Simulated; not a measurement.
# SiNi: relaxation and properties, part 2 of 2

Aim: for SiNi, relax cell and atoms, compute bands, density of states and charges and compare with the cell as listed.

DFT PBE, scalar-relativistic, plane waves, PAW. Earlier steps stand in the parts before.

### Step 4. Static run: bands, density of states and charges

input.yaml

```yaml
crystal:
  lattice:
    - [3.0552835513, 0.0, 0.0]
    - [0.0, 3.2583147497, 0.0]
    - [0.0, 0.0, 4.7093899711]
  atoms:
    - { symbol: Si, position: [0.5, 0.5, 0.8431827248] }
    - { symbol: Si, position: [0.0, 0.0, 0.1568172752] }
    - { symbol: Ni, position: [0.5, 0.5, 0.342305983] }
    - { symbol: Ni, position: [0.0, 0.0, 0.657694017] }
basis:
  ecutwfc: 420
kpoints:
  mp_grid: { grid: [14, 12, 10] }
  band_path:
    path:
      - [[0.0, 0.0, 0.0], [0.5, 0.0, 0.0], [0.5, 0.5, 0.0], [0.0, 0.5, 0.0], [0.0, 0.0, 0.0], [0.0, 0.0, 0.5], [0.5, 0.0, 0.5], [0.5, 0.5, 0.5], [0.0, 0.5, 0.5], [0.0, 0.0, 0.5]]
      - [[0.5, 0.0, 0.0], [0.5, 0.0, 0.5]]
      - [[0.0, 0.5, 0.0], [0.0, 0.5, 0.5]]
      - [[0.5, 0.5, 0.0], [0.5, 0.5, 0.5]]
    npoints: 14
hamiltonian:
  xc: pbe
scf:
  occupations: { method: gaussian, width: 0.1 }
  n_extra_bands: 10
output:
  forces: true
  stress: true
  eigenvalues: true
  populations: true
  dos: { projected: true, de: 0.02, nscf_kmesh: { grid: [21, 18, 15] } }
  bader: true
  write_density: true
  write_potential: true
  elf: true
  volumetric_format: npy
```

On the command line:

```bash
$ dft run input.yaml --threads 1 --pin off --max-ram 2560MiB --backend cpu --events-out ev --progress --plain --runs-dir out
```

The program printed:

```text
Warning: RAYON_NUM_THREADS=1 ignored (pool sized by the plan → 1); use --threads N
scf.n_extra_bands = 10 over 22 filled bands (N_el = 44.0): the run solves 32 bands
Engine: dft, aarch64-unknown-linux-gnu
Pseudopotentials: kind: paw
Pseudopotential: Si, paw, valence charge 4, recommended cutoff 420 eV (normal), Si.paw
Pseudopotential: Ni, paw, valence charge 18, recommended cutoff 420 eV (normal), Ni.paw
Functional definition: PBE
  parameter kappa = 0.804
  parameter beta = 0.06672455060314922
  exchange = pbe_x(kappa = kappa, mu = beta*pi^2/3)
  correlation = pbe_c(beta = beta)
Crystal: 4 atoms, lattice volume = 46.882 Å³
Basis set: ecut = 420 eV, 919 PW (Γ), exchange–correlation on 48×48×64 points (8 copies of the dense FFT grid, shifted against one another)
Bands: 32, of which v1, the nominal top of the filled ones, is band 22 counted from 1 (21 counted from 0)
Symmetry: 8 space group operations
Space group: Pmmn (ITA 59), of the structure as read, at distance tolerance 3.6e-5 Å
k-points: 336 of 1680
Non-local potential: Si, projectors of the file, l = 0: 2, l = 1: 2, l = 2: 2
Non-local potential: Ni, projectors of the file, l = 0: 3, l = 1: 2, l = 2: 3, l = 3: 1
PAW form: soft (Blöchl's): semilocal exchange-correlation on the pseudo side does not see the compensation charge
PAW one-centre angular grid: Si, 110 points (default); XC on 64 Gauss nodes
PAW one-centre angular grid: Ni, 590 points (default); XC on 64 Gauss nodes
Initial density: superposition of atomic densities (neutral atoms: chi_scale 0, normalization atom), corrected by the library's trained network
Initial wavefunctions: pseudopotential atomic-orbital guess
Functional: x = pbe(κ = 0.804, μ = 0.2195149727645171), c = pbe(β = 0.06672455060314922)
SCF iter   1: F=—  HF=-12952.879731 eV  |F-HF|=—  |Δ(HF+E_count)|=         —  Δρ=4.81e-3  dr2=4.04e-3  ethr=1.77e-3  ⟨swp⟩=5.4  Hψ=45830  notcnv=0  defer=155
preconditioner: auto → Kerker (q_TF=auto, 2.700 Å⁻¹)  [metal: Δε(μ)=0.029 eV  Ē_g=10.403 eV  σ=0.100 eV  W_gap=0.16  n_scr=16 (ndim 8)  ℏωp=28.7 eV  f_vac=0.000  D(μ)=1.12/eV (n_scr^D=6)]
SCF iter   2: F=—  HF=-12952.878726 eV  |F-HF|=—  |Δ(HF+E_count)|=   1.01e-3  Δρ=2.42e-3  dr2=1.32e-3  ethr=9.18e-6  ⟨swp⟩=2.0  Hψ=17332  notcnv=0  defer=362
SCF iter   3: F=—  HF=-12952.878440 eV  |F-HF|=—  |Δ(HF+E_count)|=   2.86e-4  Δρ=8.09e-4  dr2=2.19e-4  ethr=3.00e-6  ⟨swp⟩=2.6  Hψ=15066  notcnv=0  defer=362
SCF iter   4: F=—  HF=-12952.878403 eV  |F-HF|=—  |Δ(HF+E_count)|=   3.73e-5  Δρ=2.10e-4  dr2=2.32e-5  ethr=4.98e-7  ⟨swp⟩=2.6  Hψ=16183  notcnv=0  defer=362
SCF iter   5: F=—  HF=-12952.878397 eV  |F-HF|=—  |Δ(HF+E_count)|=   5.53e-6  Δρ=7.38e-5  dr2=2.39e-6  ethr=5.26e-8  ⟨swp⟩=2.5  Hψ=14025  notcnv=0  defer=362
SCF iter   6: F=—  HF=-12952.878397 eV  |F-HF|=—  |Δ(HF+E_count)|=   2.40e-7  Δρ=1.72e-5  dr2=1.85e-7  ethr=5.43e-9  ⟨swp⟩=1.0  Hψ=9530  notcnv=0  defer=362
SCF iter   7: F=-12952.878397 eV  HF=-12952.878397 eV  |F-HF|=5.57e-9  |Δ(HF+E_count)|=   2.89e-8  Δρ=4.25e-6  dr2=5.48e-9  ethr=2.27e-10  ⟨swp⟩=11.6  Hψ=71224  notcnv=0
SCF 1 converged in 7 iterations: F = -12952.878397 eV  dr2 = 5.48e-9
NSCF: frozen V_eff on 172 k-points
NSCF: frozen V_eff on 880 k-points
SCF converged after 7 iterations
Free energy (F): -12952.878397 eV
Harris-Foulkes:  -12952.878397 eV  (|F-HF|=5.57e-9)
Internal energy: -12952.872848 eV  (E = F + TS)
E sigma→0 (E₀):  -12952.875623 eV
Entropy (-TS):   -0.005549 eV (-1.387 meV/atom)
Fermi energy:    15.576708 eV
--- Per-component energies (eV) ---
  E_band       = -617.538399
  E_kinetic    = 656.327279
  E_local      = -8952.565938  (includes V_loc(G=0)·N_el)
  E_nonlocal   = 1321.511715
  E_hartree    = 3867.967405
  E_xc         = -284.571006
  E_vxc        = -318.485006  (∫ρ·V_xc dr)
  E_paw        = -4287.211164  (= ΣΔE_a)
  E_vpaw       = -1060.267736  (= ΣTr[D̂ρ^β])
  E_aug_tail   = 0.001096  (compensation charges beyond the density's cutoff)
  E_ewald      = -5274.332235
  E_smearing   = -0.005549  (= −TS)
  E_closure    = 0.000000  (closes the sum)
  Σ components = -12952.878397   (vs F -12952.878397, Δ=0.00e0)
--- Forces (eV/Å), atoms counted from 1 ---
  atom   1  Si     0.00000000     0.00000000    -0.00167251
  atom   2  Si     0.00000000     0.00000000     0.00167251
  atom   3  Ni     0.00000000     0.00000000     0.00113388
  atom   4  Ni     0.00000000     0.00000000    -0.00113388
  max |Σ_I F_I| component: 2.17e-19 eV/Å
--- Stress (GPa, compression-positive) ---
       -0.008051       0.000000       0.000000
        0.000000      -0.042597       0.000000
        0.000000       0.000000      -0.010313
  P = ⅓ Tr σ = -0.0203 GPa (-0.203 kbar)
--- Band table (eV; the first three rows and the last of 336) ---
  k-point 0: bands = ["-88.3457", "-88.3377", "-48.8638", "-48.8391", "-48.7390", "-48.7070", "-48.6807", "-48.6536", "1.7886", "7.5228", "9.1570", "11.4976", "12.1187", "12.5772", "12.7846", "12.9142", "13.0100", "13.0706", "13.2819", "13.6338", "13.6550", "14.6480", "16.1345", "18.6457", "20.4831", "20.9735", "22.1515", "23.2605", "23.8474", "24.7319", "25.3854", "26.0994"]
  k-point 1: bands = ["-88.3457", "-88.3377", "-48.8638", "-48.8391", "-48.7390", "-48.7070", "-48.6807", "-48.6536", "1.8423", "7.1613", "9.3948", "11.5178", "12.1036", "12.5772", "12.7887", "12.9572", "12.9926", "13.0096", "13.2412", "13.6292", "13.8542", "14.8076", "16.2551", "18.6049", "20.4673", "20.6276", "21.8644", "22.8904", "24.2148", "25.0550", "25.6706", "25.9699"]
  k-point 2: bands = ["-88.3457", "-88.3377", "-48.8637", "-48.8393", "-48.7390", "-48.7070", "-48.6807", "-48.6536", "1.9966", "6.4589", "9.7675", "11.5722", "12.0615", "12.5776", "12.7998", "12.8896", "12.9225", "12.9953", "13.1433", "13.6171", "14.5253", "15.2184", "16.5888", "18.4979", "19.8809", "20.4278", "21.2047", "22.1723", "25.0257", "25.1522", "25.9753", "26.3329"]
  k-point 335: bands = ["-88.3410", "-88.3410", "-48.8505", "-48.8505", "-48.7333", "-48.7333", "-48.6710", "-48.6710", "8.2718", "8.2718", "8.9592", "8.9592", "10.7135", "10.7135", "12.0139", "12.0139", "12.8884", "12.8884", "13.6442", "13.6442", "13.9948", "13.9948", "15.2273", "15.2273", "16.4993", "16.4993", "23.7619", "23.7619", "24.7222", "24.7222", "26.0978", "26.0978"]
--- Löwdin populations: 4 sites ---
  site symbol       q [e]
     0     Si      4.2385
     1     Si      4.2385
     2     Ni     17.5087
     3     Ni     17.5087
  spilling = 0.011492 (of n_electrons = 44.000000)
--- Bader charges: 4 sites ---
  site symbol  charge [e]  shift [e]
     0     Si      0.3631     0.0081
     1     Si      0.3631     0.0081
     2     Ni     -0.3631     0.0081
     3     Ni     -0.3631     0.0081
  estimated error of the sums over rays = 4.2e-4 e
```

It took 2.9 min on 1 thread of an Arm CPU, shared host; peak memory 0.91 GiB.

Site by site:

```csv
atom,Löwdin electrons,Bader charge (e),Bader volume (Å³)
Si1,4.24,+0.36,11.7
Si2,4.24,+0.36,11.7
Ni3,17.51,-0.36,11.8
Ni4,17.51,-0.36,11.8
```

The Löwdin counts miss 0.51 of the 44 electrons, which the atomic orbitals do not span, so they are no charges.

From bands.tsv, the levels nearest the Fermi level at the path's corners, in eV from the Fermi level:

```
point  band 19  band 20  band 21  band 22  band 23  band 24  band 25  band 26
    Γ    -2.29    -1.94    -1.92    -0.93     0.56     3.07     4.91     5.40
    X    -2.44    -2.44    -1.65    -1.65     1.61     1.61     3.56     3.56
    S    -1.92    -1.92    -1.63    -1.63     1.47     1.47     1.97     1.97
    Y    -2.23    -2.23    -1.99    -1.99     1.27     1.27     4.43     4.43
    Γ    -2.29    -1.94    -1.92    -0.93     0.56     3.07     4.91     5.40
    Z    -2.65    -1.99     1.34     2.08     2.19     2.35     2.67     3.62
    U    -2.10    -2.10    -1.48    -1.48     3.83     3.83     5.35     5.35
    R    -1.93    -1.93    -1.58    -1.58    -0.35    -0.35     0.92     0.92
    T    -1.98    -1.98    -1.85    -1.85     4.82     4.82     5.31     5.31
    Z    -2.65    -1.99     1.34     2.08     2.19     2.35     2.67     3.62
    X    -2.44    -2.44    -1.65    -1.65     1.61     1.61     3.56     3.56
    U    -2.10    -2.10    -1.48    -1.48     3.83     3.83     5.35     5.35
    Y    -2.23    -2.23    -1.99    -1.99     1.27     1.27     4.43     4.43
    T    -1.98    -1.98    -1.85    -1.85     4.82     4.82     5.31     5.31
    S    -1.92    -1.92    -1.63    -1.63     1.47     1.47     1.97     1.97
    R    -1.93    -1.93    -1.58    -1.58    -0.35    -0.35     0.92     0.92
```

States per cell in windows of 1 eV, from dos.tsv and pdos.tsv (zero at the Fermi level):

```
from  to  total  Si 3s  Si 3p  Ni 4s  Ni 3d
  -8  -7   0.72   0.32   0.19   0.06   0.14
  -7  -6   1.13   0.10   0.66   0.12   0.24
  -6  -5   1.83   0.17   0.81   0.13   0.69
  -5  -4   2.34   0.10   0.73   0.12   1.34
  -4  -3   6.45   0.09   1.01   0.07   5.12
  -3  -2   6.25   0.04   0.45   0.05   5.59
  -2  -1   4.95   0.13   0.51   0.07   4.14
  -1   0   0.86   0.07   0.30   0.02   0.43
   0   1   1.52   0.18   0.55   0.05   0.66
   1   2   1.57   0.23   0.64   0.14   0.45
   2   3   1.76   0.21   0.80   0.22   0.33
   3   4   1.51   0.17   0.72   0.20   0.18
   4   5   1.58   0.13   0.72   0.21   0.13
   5   6   1.60   0.09   0.60   0.22   0.09
```

Below -8 eV lie 19 or so more states.

Density in a lattice plane of the grid's cell (edges 3.06 and 4.71 Å, at 0.000 of the third edge), which holds Si and Ni.

Ten even steps from ' ' (0.06 e/Å³) to '@' (55.20 e/Å³):
```
                                
                                
                                
                                
::..                          ..
##++::                      ::++
@@##::                      ::##
++==..                      ..==
....                          ..
                                
                                
                                
                                
                                
                                
                                
                                
                                
                                
                                
```
Columns run along the first of these edges and rows up along the second, over one cell in 16 and 20 even steps from the bottom left corner. Atoms in the plane (fractional): Si at (0.00, 0.16), Ni at (0.00, 0.66).

ELF in the same plane.

Ten even steps from ' ' (0.12) to '@' (0.73):
```
@@@@@@%%**--..      ..--**%%@@@@
++++++++==--::..  ..::--==++++++
....::::::::::......::::::::::..
::::........::::::::::........::
====--::......::::::......::--==
%%##==--..................--==##
@@%%++--..    ......    ..--++%%
##**==::..    ......    ..::==**
==--::..      ......      ..::--
......      ....  ....      ....
::::..::::::..........::::::..::
++++++++==--::......::--==++++++
%%%%%%%%**++--::..::--++**%%%%%%
**##%%%%%%**==::::::==**%%%%%%##
::--==##%%##++--::--++##%%##==--
==::::==####++------++####==::::
**--..--++**==--::--==**++--..--
--::::--++++--......--++++--::::
++++++****==::      ::==****++++
@@@@@@%%**==..      ..==**%%@@@@
```
Columns run along the first of these edges and rows up along the second, over one cell in 16 and 20 even steps from the bottom left corner. Atoms in the plane (fractional): Si at (0.00, 0.16), Ni at (0.00, 0.66).

Both are smooth fields of the valence electrons: close to the nuclei they are not physical.

Outside the cores ELF peaks at 0.77 on the Si–Ni line, 0.9 Å from Si.

### Step 5. The cell as listed, for comparison

input.yaml

```yaml
crystal:
  lattice:
    - [3.02662, 0.0, 0.0]
    - [0.0, 3.2735, 0.0]
    - [0.0, 0.0, 4.69776]
  atoms:
    - { symbol: Si, position: [0.5, 0.5, 0.8423] }
    - { symbol: Si, position: [0.0, 0.0, 0.1577] }
    - { symbol: Ni, position: [0.5, 0.5, 0.34422] }
    - { symbol: Ni, position: [0.0, 0.0, 0.65578] }
basis:
  ecutwfc: 420
kpoints:
  mp_grid: { grid: [14, 12, 10] }
hamiltonian:
  xc: pbe
scf:
  occupations: { method: gaussian, width: 0.1 }
output:
  forces: true
  stress: true
  eigenvalues: true
  populations: true
```

On the command line:

```bash
$ dft run input.yaml --threads 1 --pin off --max-ram 2560MiB --backend cpu --events-out ev --progress --plain --runs-dir out
```

The program printed, cut to the lines that bear on the results:

```text
Warning: RAYON_NUM_THREADS=1 ignored (pool sized by the plan → 1); use --threads N
[...]
[... 4 set-up lines as earlier in the session ...]
[...]
Crystal: 4 atoms, lattice volume = 46.544 Å³
Basis set: ecut = 420 eV, 915 PW (Γ), exchange–correlation on 48×48×64 points (8 copies of the dense FFT grid, shifted against one another)
Bands: 27, of which v1, the nominal top of the filled ones, is band 22 counted from 1 (21 counted from 0)
[... 2 set-up lines as earlier in the session ...]
k-points: 336 of 1680
[...]
SCF iter   1: F=—  HF=-12952.876466 eV  |F-HF|=—  |Δ(HF+E_count)|=         —  Δρ=4.84e-3  dr2=4.25e-3  ethr=1.77e-3  ⟨swp⟩=5.3  Hψ=38059  notcnv=0
[...]
SCF converged after 7 iterations
Free energy (F): -12952.875185 eV
[...]
E sigma→0 (E₀):  -12952.872200 eV
Entropy (-TS):   -0.005970 eV (-1.493 meV/atom)
Fermi energy:    15.721465 eV
[...]
--- Forces (eV/Å), atoms counted from 1 ---
  atom   1  Si    -0.00000000    -0.00000000     0.10237965
  atom   2  Si     0.00000000     0.00000000    -0.10237965
  atom   3  Ni     0.00000000     0.00000000    -0.12510059
  atom   4  Ni    -0.00000000    -0.00000000     0.12510059
[...]
--- Stress (GPa, compression-positive) ---
        1.260654       0.000000       0.000000
        0.000000       0.795032       0.000000
        0.000000       0.000000       1.309185
  P = ⅓ Tr σ = 1.1216 GPa (11.216 kbar)
--- Band table (eV; the first three rows and the last of 336) ---
[... band rows left out ...]
[...]
--- Löwdin populations: 4 sites ---
  site symbol       q [e]
     0     Si      4.2361
     1     Si      4.2361
     2     Ni     17.5098
     3     Ni     17.5098
  spilling = 0.011549 (of n_electrons = 44.000000)
```

Run time: 49 s. Hardware: 1 thread of an Arm CPU, shared host; peak memory 0.53 GiB.

Per atom:

| atom | Löwdin electrons |
| --- | --- |
| Si1 | 4.24 |
| Si2 | 4.24 |
| Ni3 | 17.51 |
| Ni4 | 17.51 |

The Löwdin counts miss 0.51 of the 44 electrons, which the atomic orbitals do not span, so they are no charges.

### Step 6. The listed cell with its atoms relaxed

Edit input.yaml of step 5 so:

```diff
@@ -22,2 +22,5 @@
   eigenvalues: true
-  populations: true
+relax:
+  adjacent_minimum: "off"
+  f_tol: 0.01
+  max_steps: 40
```

On the command line:

```bash
$ dft run input.yaml --threads 1 --pin off --max-ram 2560MiB --backend cpu --events-out ev --progress --plain --runs-dir out
```

The program printed, cut to the lines that bear on the results:

```text
[...]
relax step   4: F+E_penalty+E_count = -12952.87659567 eV  Δ(F+E_penalty+E_count) = -3.591e-9 eV  max|allowed force component| = 9.368e-4 eV/Å  Δτ_max = 0.0000 Å  (6 SCF iters, accepted)
SCF converged after 6 iterations
Free energy (F): -12952.876596 eV
[...]
E sigma→0 (E₀):  -12952.873626 eV
Entropy (-TS):   -0.005940 eV (-1.485 meV/atom)
Fermi energy:    15.719428 eV
[...]
--- Forces (eV/Å), atoms counted from 1 ---
  atom   1  Si    -0.00000000    -0.00000000    -0.00093677
  atom   2  Si     0.00000000     0.00000000     0.00093677
  atom   3  Ni     0.00000000     0.00000000     0.00055236
  atom   4  Ni    -0.00000000    -0.00000000    -0.00055236
[...]
--- Stress (GPa, compression-positive) ---
        1.257790       0.000000       0.000000
        0.000000       0.763216       0.000000
        0.000000       0.000000       1.538663
  P = ⅓ Tr σ = 1.1866 GPa (11.866 kbar)
--- Band table (eV; the first three rows and the last of 336) ---
  k-point 0: bands = ["-88.2203", "-88.2120", "-48.7417", "-48.7163", "-48.6194", "-48.5857", "-48.5476", "-48.5201", "1.8615", "7.6221", "9.2545", "11.5971", "12.1755", "12.7399", "12.9113", "13.0284", "13.1266", "13.1661", "13.4266", "13.7705", "13.7842", "14.6392", "16.4624", [...]
--- Relaxed structure (4 steps of the walk, 4 accepted, 0 SCFs on fresh bases) ---
  F+E_penalty+E_count = -12952.87659567 eV   max|allowed force component| = 9.368e-4 eV/Å
  atoms:
    - { symbol: Si, position: [0.49999999999999994, 0.5, 0.8432816165601168] }
    - { symbol: Si, position: [-3.181651387335106e-35, -5.88339680582629e-35, 0.15671838343988315] }
    - { symbol: Ni, position: [0.49999999999999994, 0.5, 0.3426092285759359] }
    - { symbol: Ni, position: [1.1931192702506647e-35, 2.941698402913145e-35, 0.6573907714240641] }
```

It took 2.1 min on 1 thread of an Arm CPU, shared host; peak memory 0.56 GiB.

### Step 7. What came out

This closing draws on all 2 parts. Changes of volume or cell count from the first structure of part 1.

| quantity | value |
| --- | --- |
| relaxed cell | a = 3.055 Å, b = 3.258 Å, c = 4.709 Å, α = 90.00°, β = 90.00°, γ = 90.00° |
| space group (0.01 Å) | Pmmn (No. 59) |
| volume | 11.72 Å³/atom |
| formation energy (elements from runs with the same settings, not shown) | -0.45 eV/atom |
| gap | none (metal) |
| states at the Fermi level | 1.14 per eV per cell |
| Bader charges | Si +0.36, Ni -0.36 e |
| listed cell | 0.9 meV/atom above the relaxed cell, 1.1 GPa, gap none (metal) |
| listed cell, atoms relaxed | 0.5 meV/atom above the relaxed cell, 1.2 GPa, gap none (metal) |

In words: The cell grew by 0.7 % in volume on relaxing. PBE usually gives cells somewhat too large. It comes out metallic. Of the projected weight within 0.25 eV of the Fermi level, the largest part is Ni 3d (52 %) and Si 3p (35 %). Bader charges reach 0.4 e, so charge transfer in this metal is small. A spin-polarised run here lost its starting moments, which speaks against magnetism, though one start doesn't rule it out.

Hardware used for the timed runs behind this: one thread of Arm Neoverse V2 (where recorded). Some machines were shared, and the program was a development build.
